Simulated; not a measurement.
# HfCuGe (I4/mmm): convergence with smearing width

Aim: find how far smearing width must go before the results for HfCuGe settle, at LDA. This setting moves, with any that are tied to it; all else stays.

Everything below comes from runs of the program. Logs are shortened: lines on timing, memory, paths and dates and some standing lists are left out, and cuts for length are marked.

## Step 1: The structure

Symmetry: I4/mmm, No. 139, tetragonal system. Conventional cell: a = 3.757 Å, b = 3.757 Å, c = 13.431 Å, α = 90.00°, β = 90.00°, γ = 90.00°. Hf (site symmetry 4mm) has 5 Ge at 2.72 to 2.73 Å and 4 Cu at 2.95 Å as nearest neighbours. Ge (site symmetry 4mm) is surrounded by 4 Cu at 2.54 Å and 5 Hf at 2.72 to 2.73 Å. Cu (site symmetry mmm) has 4 Ge at 2.54 Å and 4 Cu at 2.66 Å as nearest neighbours.

The cell comes from a database or a generator and needn't be the stable form of this composition.

## Step 2: With smearing width 0.3 eV

Contents of input.yaml:

```yaml
crystal:
  lattice:
    - [-1.8783804426, 1.8783804426, 6.7153224778]
    - [1.8783804426, -1.8783804426, 6.7153224778]
    - [1.8783804426, 1.8783804426, -6.7153224778]
  atoms:
    - { symbol: Hf, position: [0.66977072, 0.66977072, 0.0] }
    - { symbol: Hf, position: [0.33022928, 0.33022928, 0.0] }
    - { symbol: Ge, position: [0.87304908, 0.87304908, 0.0] }
    - { symbol: Ge, position: [0.12695092, 0.12695092, 0.0] }
    - { symbol: Cu, position: [0.5, 0.0, 0.5] }
    - { symbol: Cu, position: [0.0, 0.5, 0.5] }
hamiltonian:
  xc: lda
  pseudopotentials: { kind: paw }
kpoints:
  mp_grid: { grid: [8, 8, 8] }
scf:
  occupations: { method: gaussian, width: 0.3 }
output:
  forces: true
  stress: true
  eigenvalues: true
```

Potentials or basis: built-in PAW.

Launch:

```console
$ dft run input.yaml --threads 2 --pin off --max-ram 5632MiB --backend cpu --events-out ev --progress --plain --runs-dir out
```

It took 16 s on 2 threads of Arm Neoverse V1, shared host; peak memory 0.6 GiB.

Results:

| Item | Value |
| --- | --- |
| Free energy | -52500.0442 eV |
| Pressure | -6.3 GPa |
| Largest force | 0.096 eV/Å |
| Band gap on the k mesh | none (metal or under the smearing width) |

## Step 3: With smearing width 0.2 eV

input.yaml, as its differences from that of step 2:

```diff
@@ -18,3 +18,3 @@
 scf:
-  occupations: { method: gaussian, width: 0.3 }
+  occupations: { method: gaussian, width: 0.2 }
 output:
```

Potentials or basis: built-in PAW.

Launch:

```console
$ dft run input.yaml --threads 2 --pin off --max-ram 5632MiB --backend cpu --events-out ev --progress --plain --runs-dir out
```

It took 15 s on 2 threads of Arm Neoverse V1, shared host; peak memory 0.6 GiB.

What came out:

```
Free energy            : -52500.0229 eV
Pressure               : -6.3 GPa
Largest force          : 0.094 eV/Å
Band gap on the k mesh : none (metal or under the smearing width)
```

## Step 4: With smearing width 0.15 eV

input.yaml, as its differences from that of step 3:

```diff
@@ -18,3 +18,3 @@
 scf:
-  occupations: { method: gaussian, width: 0.2 }
+  occupations: { method: gaussian, width: 0.15 }
 output:
```

Launch:

```console
$ dft run input.yaml --threads 2 --pin off --max-ram 5632MiB --backend cpu --events-out ev --progress --plain --runs-dir out
```

It took 15 s on 2 threads of Arm Neoverse V1, shared host; peak memory 0.6 GiB.

Results:

| Property | Result |
| --- | --- |
| Free energy | -52500.0154 eV |
| Pressure | -6.3 GPa |
| Largest force | 0.094 eV/Å |
| Band gap on the k mesh | none (metal or under the smearing width) |

## Step 5: With smearing width 0.1 eV

input.yaml, as its differences from that of step 4:

```diff
@@ -18,3 +18,3 @@
 scf:
-  occupations: { method: gaussian, width: 0.15 }
+  occupations: { method: gaussian, width: 0.1 }
 output:
```

Launch:

```console
$ dft run input.yaml --threads 2 --pin off --max-ram 5632MiB --backend cpu --events-out ev --progress --plain --runs-dir out
```

Run time: 15 s. Hardware: 2 threads of Arm Neoverse V1, shared host; peak memory 0.6 GiB.

Results:

```yaml
Free_energy: -52500.0097 eV
Pressure: -6.3 GPa
Largest_force: 0.095 eV/Å
Band_gap_on_the_k_mesh: none (metal or under the smearing width)
```

## Step 6: With smearing width 0.05 eV

input.yaml, as its differences from that of step 5:

```diff
@@ -18,3 +18,3 @@
 scf:
-  occupations: { method: gaussian, width: 0.1 }
+  occupations: { method: gaussian, width: 0.05 }
 output:
```

Potentials or basis: built-in PAW.

Launch:

```console
$ dft run input.yaml --threads 2 --pin off --max-ram 5632MiB --backend cpu --events-out ev --progress --plain --runs-dir out
```

Wall time 15 s (2 threads of Arm Neoverse V1, shared host); peak memory 0.6 GiB.

Results (log left out):

```yaml
Free_energy: -52500.0064 eV
Pressure: -6.3 GPa
Largest_force: 0.096 eV/Å
Band_gap_on_the_k_mesh: none (metal or under the smearing width)
```

## Step 7: With smearing width 0.025 eV

input.yaml, as its differences from that of step 6:

```diff
@@ -18,3 +18,3 @@
 scf:
-  occupations: { method: gaussian, width: 0.05 }
+  occupations: { method: gaussian, width: 0.025 }
 output:
```

Launch:

```console
$ dft run input.yaml --threads 2 --pin off --max-ram 5632MiB --backend cpu --events-out ev --progress --plain --runs-dir out
```

It took 15 s on 2 threads of Arm Neoverse V1, shared host; peak memory 0.6 GiB.

The run converged. Its results:

```
Free energy            : -52500.0056 eV
Pressure               : -6.3 GPa
Largest force          : 0.093 eV/Å
Band gap on the k mesh : none (metal or under the smearing width)
```

## Step 8: With smearing width 0.01 eV

input.yaml, as its differences from that of step 7:

```diff
@@ -18,3 +18,3 @@
 scf:
-  occupations: { method: gaussian, width: 0.025 }
+  occupations: { method: gaussian, width: 0.01 }
 output:
```

Launch:

```console
$ dft run input.yaml --threads 2 --pin off --max-ram 5632MiB --backend cpu --events-out ev --progress --plain --runs-dir out
```

Wall time 13 s (2 threads of Arm Neoverse V1, shared host); peak memory 0.6 GiB.

It converged, with:

* Free energy: -52500.0054 eV
* Pressure: -6.3 GPa
* Largest force: 0.087 eV/Å
* Band gap on the k mesh: none (metal or under the smearing width)

## Step 9: With smearing width 0.005 eV

input.yaml, as its differences from that of step 8:

```diff
@@ -18,3 +18,3 @@
 scf:
-  occupations: { method: gaussian, width: 0.01 }
+  occupations: { method: gaussian, width: 0.005 }
 output:
```

Potentials or basis: built-in PAW.

Launch:

```console
$ dft run input.yaml --threads 2 --pin off --max-ram 5632MiB --backend cpu --events-out ev --progress --plain --runs-dir out
```

Log:

```text
Warning: RAYON_NUM_THREADS=2 ignored (pool sized by the plan → 2); use --threads N
basis.fft_grid_basis auto: the FFT boxes are laid along the combinations [[1, 0, 1], [0, 1, 1], [0, 0, 1]] of the cell's own vectors, 3.757, 3.757 and 7.222 Å long. The dense box has 27×27×50 points. Along the cell's own vectors, as sized, it would have 50×50×50, 3.43 times as many. Of the 16 symmetry operations that the crystal satisfies within crystal.symmetry.tolerance (time reversal apart; of a slab, those that keep its plane) the dense box along the cell's own vectors carries 16, and the one as laid loses 12 of those. basis.fft_grid_basis: typed keeps the cell's own vectors: state it where this run's energies or levels are differenced outside the engine with another run's, or held beside a run that keeps those vectors.
Engine: dft, aarch64-unknown-linux-gnu
Pseudopotentials: kind: paw
Pseudopotential: Hf, paw, valence charge 26, recommended cutoff 420 eV (normal), Hf.paw
Pseudopotential: Ge, paw, valence charge 14, recommended cutoff 420 eV (normal), Ge.paw
Pseudopotential: Cu, paw, valence charge 19, recommended cutoff 420 eV (normal), Cu.paw
Functional definition: SPW92
  exchange = slater_x
  correlation = pw_c
Crystal: 6 atoms, lattice volume = 94.775 Å³
Basis set: ecut = 420 eV, 1835 PW (Γ), FFT grids on a1+a3, a2+a3, a3
Bands: 71, of which v1, the nominal top of the filled ones, is band 59 counted from 1 (58 counted from 0)
Symmetry: 16 space group operations
Space group: I4/mmm (ITA 139), of the structure as read, at distance tolerance 4.6e-5 Å
k-points: 59 of 512
Non-local potential: Hf, projectors of the file, l = 0: 3, l = 1: 2, l = 2: 2, l = 3: 3
Non-local potential: Ge, projectors of the file, l = 0: 2, l = 1: 2, l = 2: 3, l = 3: 1
Non-local potential: Cu, projectors of the file, l = 0: 3, l = 1: 2, l = 2: 3, l = 3: 1
PAW form: soft (Blöchl's): semilocal exchange-correlation on the pseudo side does not see the compensation charge
PAW frozen core: Hf, regenerated for the run's functional, and the local potential with it (the file was generated under x = pbe(κ = 0.804, μ = 0.2195149727645171), c = pbe(β = 0.06672455060314922))
PAW frozen core: Ge, regenerated for the run's functional, and the local potential with it (the file was generated under x = pbe(κ = 0.804, μ = 0.2195149727645171), c = pbe(β = 0.06672455060314922))
PAW frozen core: Cu, regenerated for the run's functional, and the local potential with it (the file was generated under x = pbe(κ = 0.804, μ = 0.2195149727645171), c = pbe(β = 0.06672455060314922))
PAW one-centre angular grid: Hf, 590 points (default); XC on 64 Gauss nodes
PAW one-centre angular grid: Ge, 590 points (default); XC on 64 Gauss nodes
PAW one-centre angular grid: Cu, 590 points (default); XC on 64 Gauss nodes
Initial density: superposition of atomic densities (neutral atoms: chi_scale 0, normalization atom), corrected by the library's trained network
Initial wavefunctions: pseudopotential atomic-orbital guess
Functional: x = slater, c = lda
SCF iter   1: F=—  HF=-52500.032109 eV  |F-HF|=—  |Δ(HF+E_count)|=         —  Δρ=1.51e-2  dr2=1.78e-1  ethr=1.77e-3  ⟨swp⟩=4.7  Hψ=12395  notcnv=0  defer=53
preconditioner: auto → Resta (q_TF=auto, 2.830 Å⁻¹)  ε∞=5.6  [insulator: Δε(μ)=0.047 eV  Ē_g=17.518 eV  σ=0.005 eV  W_gap=0.66  n_scr=34 (ndim 8)  ℏωp=37.8 eV  f_vac=0.000  D(μ)=6.66/eV (n_scr^D=62)  ε∞_Penn≈5.6]
SCF iter   2: F=—  HF=-52500.009518 eV  |F-HF|=—  |Δ(HF+E_count)|=   2.26e-2  Δρ=3.39e-3  dr2=1.84e-2  ethr=1.51e-4  ⟨swp⟩=2.0  Hψ=6126  notcnv=0  defer=285
SCF iter   3: F=—  HF=-52500.006395 eV  |F-HF|=—  |Δ(HF+E_count)|=   3.12e-3  Δρ=2.75e-3  dr2=7.23e-3  ethr=1.56e-5  ⟨swp⟩=2.0  Hψ=5296  notcnv=0  defer=109
automatic band count: iteration 3 solves 68 bands in place of 71: the levels show a gap, and the empty bands left out lie too high to hold charge; the band table lists the bands solved (type scf.n_extra_bands for more)
SCF iter   4: F=—  HF=-52500.005340 eV  |F-HF|=—  |Δ(HF+E_count)|=   1.06e-3  Δρ=3.62e-4  dr2=1.13e-4  ethr=6.13e-6  ⟨swp⟩=2.0  Hψ=5009  notcnv=0  defer=109
SCF iter   5: F=—  HF=-52500.005328 eV  |F-HF|=—  |Δ(HF+E_count)|=   1.20e-5  Δρ=1.38e-4  dr2=1.21e-5  ethr=9.60e-8  ⟨swp⟩=2.0  Hψ=7330  notcnv=0  defer=109
SCF iter   6: F=—  HF=-52500.005316 eV  |F-HF|=—  |Δ(HF+E_count)|=   1.13e-5  Δρ=4.96e-5  dr2=2.07e-6  ethr=1.02e-8  ⟨swp⟩=2.0  Hψ=7196  notcnv=0  defer=109
SCF iter   7: F=—  HF=-52500.005315 eV  |F-HF|=—  |Δ(HF+E_count)|=   8.80e-7  Δρ=1.84e-5  dr2=1.84e-7  ethr=1.76e-9  ⟨swp⟩=2.0  Hψ=6906  notcnv=0  defer=109
SCF iter   8: F=-52500.005315 eV  HF=-52500.005315 eV  |F-HF|=4.05e-9  |Δ(HF+E_count)|=   1.53e-7  Δρ=6.59e-6  dr2=2.78e-8  ethr=8.47e-11  ⟨swp⟩=8.1  Hψ=16182  notcnv=0
SCF 1 converged in 8 iterations: F = -52500.005315 eV  dr2 = 2.78e-8
SCF converged after 8 iterations
Free energy (F): -52500.005315 eV
Harris-Foulkes:  -52500.005315 eV  (|F-HF|=4.05e-9)
Internal energy: -52500.005273 eV  (E = F + TS)
E sigma→0 (E₀):  -52500.005294 eV
Entropy (-TS):   -0.000042 eV (-0.007 meV/atom)
Fermi energy:    17.737780 eV
--- Per-component energies (eV) ---
  E_band       = -766.344948
  E_kinetic    = 1676.545725
  E_local      = -22626.115133  (includes V_loc(G=0)·N_el)
  E_nonlocal   = -835.298997
  E_hartree    = 10310.371319
  E_xc         = -927.257582
  E_vxc        = -899.461038  (∫ρ·V_xc dr)
  E_paw        = -20437.934872  (= ΣΔE_a)
  E_vpaw       = 1297.243792  (= ΣTr[D̂ρ^β])
  E_aug_tail   = 0.001073  (compensation charges beyond the density's cutoff)
  E_ewald      = -19669.947265
  E_core_change = 9.630458  (= ΣΔE_core)
  E_smearing   = -0.000042  (= −TS)
  E_closure    = -0.000000  (closes the sum)
  Σ components = -52500.005315   (vs F -52500.005315, Δ=0.00e0)
--- Forces (eV/Å), atoms counted from 1 ---
  atom   1  Hf    -0.00000000     0.00000000    -0.08647866
  atom   2  Hf    -0.00000000     0.00000000     0.08647866
  atom   3  Ge     0.00000000     0.00000000     0.05426303
  atom   4  Ge     0.00000000     0.00000000    -0.05426303
  atom   5  Cu     0.00000000     0.00000000    -0.00000000
  atom   6  Cu     0.00000000     0.00000000    -0.00000000
  max |Σ_I F_I| component: 3.47e-17 eV/Å
--- Stress (GPa, compression-positive) ---
       -6.143338       0.000000       0.000000
        0.000000      -6.143338      -0.000000
        0.000000       0.000000      -6.741713
  P = ⅓ Tr σ = -6.3428 GPa (-63.428 kbar)
--- Band table (eV; the first three rows and the last of 59) ---
  k-point 0: bands = ["-94.4103", "-94.4049", "-52.2833", "-52.2769", "-52.2443", "-52.2443", "-52.1355", "-52.1355", "-44.1341", "-44.1195", "-12.8920", "-12.8385", "-12.8385", "-12.7490", "-12.7412", "-12.7412", "-6.3919", "-6.3837", "-6.3821", "-6.3805", "-6.3690", "-6.3690", "-6.3656", "-6.3656", "-6.3609", "-6.3596", "5.7827", "5.8268", "5.8298", "5.8298", "5.8339", "5.8339", "5.8358", "5.8381", "5.8425", "5.8479", "5.8479", "5.8490", "5.8490", "5.8621", "6.2301", "8.2190", "11.4828", "13.2100", "13.6289", "13.6289", "13.7245", "14.4091", "14.5015", "14.8154", "14.8154", "15.3056", "15.7160", "15.7275", "16.0262", "16.5186", "16.5186", "18.0122", "18.8907", "18.8907", "19.0982", "19.3670", "19.7566", "19.7566", "20.5683", "21.8367", "22.6602", "23.0894"]
  k-point 1: bands = ["-94.4099", "-94.4053", "-52.2828", "-52.2774", "-52.2465", "-52.2407", "-52.1391", "-52.1334", "-44.1325", "-44.1200", "-12.8915", "-12.8560", "-12.8530", "-12.7623", "-12.7499", "-12.7372", "-6.3909", "-6.3825", "-6.3768", "-6.3755", "-6.3700", "-6.3699", "-6.3656", "-6.3650", "-6.3567", "-6.3558", "5.8018", "5.8284", "5.8315", "5.8338", "5.8341", "5.8348", "5.8349", "5.8370", "5.8427", "5.8462", "5.8466", "5.8478", "5.8492", "5.8598", "6.5525", "8.4709", "11.7708", "13.2825", "13.5188", "13.7042", "13.7899", "14.1102", "14.4968", "14.5623", "14.8175", "15.1126", "15.2674", "15.4832", "15.6990", "15.8823", "16.3259", "17.6692", "18.6481", "18.6852", "19.0117", "19.7918", "19.9654", "20.0802", "21.4408", "21.4726", "22.0542", "23.1342"]
  k-point 2: bands = ["-94.4090", "-94.4063", "-52.2817", "-52.2785", "-52.2525", "-52.2325", "-52.1474", "-52.1278", "-44.1285", "-44.1212", "-12.9039", "-12.8876", "-12.8660", "-12.7927", "-12.7707", "-12.7358", "-6.3896", "-6.3810", "-6.3747", "-6.3716", "-6.3692", "-6.3681", "-6.3657", "-6.3648", "-6.3477", "-6.3476", "5.8163", "5.8303", "5.8320", "5.8336", "5.8347", "5.8349", "5.8366", "5.8407", "5.8413", "5.8459", "5.8462", "5.8483", "5.8495", "5.8531", "7.4032", "8.9539", "12.5347", "13.1141", "13.2979", "13.3249", "13.9411", "14.0422", "14.1820", "14.3585", "14.5237", "14.6898", "14.8134", "14.8576", "15.0356", "15.6653", "16.2689", "17.5848", "17.7214", "17.8151", "19.5086", "20.1719", "20.8754", "20.9110", "20.9950", "22.0853", "22.9183", "22.9607"]
  k-point 58: bands = ["-94.4103", "-94.4049", "-52.2833", "-52.2769", "-52.2443", "-52.2443", "-52.1355", "-52.1355", "-44.1341", "-44.1196", "-12.8862", "-12.8385", "-12.8385", "-12.7553", "-12.7413", "-12.7413", "-6.4010", "-6.3813", "-6.3813", "-6.3742", "-6.3688", "-6.3688", "-6.3658", "-6.3658", "-6.3618", "-6.3587", "5.8182", "5.8257", "5.8296", "5.8296", "5.8324", "5.8339", "5.8339", "5.8384", "5.8437", "5.8480", "5.8480", "5.8491", "5.8491", "5.8617", "6.7349", "7.3066", "11.9763", "13.2642", "13.5856", "13.5856", "13.7262", "14.2437", "14.6568", "14.8367", "14.8367", "15.3054", "15.3148", "15.7160", "16.6459", "16.8757", "16.8757", "17.5611", "18.7381", "18.7381", "19.0105", "19.0105", "19.3224", "19.9575", "20.6201", "21.8100", "22.7429", "23.4920"]
```

It took 12 s on 2 threads of Arm Neoverse V1, shared host; peak memory 0.6 GiB.

What came out:

- Free energy: -52500.0053 eV
- Pressure: -6.3 GPa
- Largest force: 0.086 eV/Å
- Band gap on the k mesh: none (metal or under the smearing width)

## Step 10: Summary

| smearing width | energy less the tightest run, at zero smearing (meV/atom) | pressure (GPa) | largest force (eV/Å) | SCF cycles | CPU time (s) | peak memory (GiB) |
| --- | --- | --- | --- | --- | --- | --- |
| 0.3 eV | 0.00 | -6.30 | 0.096 | 10 | 30 | 0.6 |
| 0.2 eV | -0.11 | -6.32 | 0.094 | 10 | 29 | 0.6 |
| 0.15 eV | -0.03 | -6.33 | 0.094 | 10 | 29 | 0.6 |
| 0.1 eV | 0.02 | -6.33 | 0.095 | 10 | 29 | 0.6 |
| 0.05 eV | -0.01 | -6.34 | 0.096 | 10 | 29 | 0.6 |
| 0.025 eV | 0.00 | -6.34 | 0.093 | 8 | 28 | 0.6 |
| 0.01 eV | 0.00 | -6.34 | 0.087 | 8 | 25 | 0.6 |
| 0.005 eV | 0.00 | -6.34 | 0.086 | 8 | 25 | 0.6 |

Against the tightest run, the energy stays within 1 meV/atom from 0.3 eV on; the pressure stays within 0.1 GPa from 0.3 eV on; the largest force stays within 0.005 eV/Å from 0.01 eV on. Narrower smearing needs a denser k mesh, so at a fixed mesh the narrowest width isn't the most accurate. The tightest run that finished is the yardstick and may itself not be fully converged.

Caveats: the PAW data sets come from PBE, with cores solved anew for the run's functional, which leaves a small shift of forces and pressure.
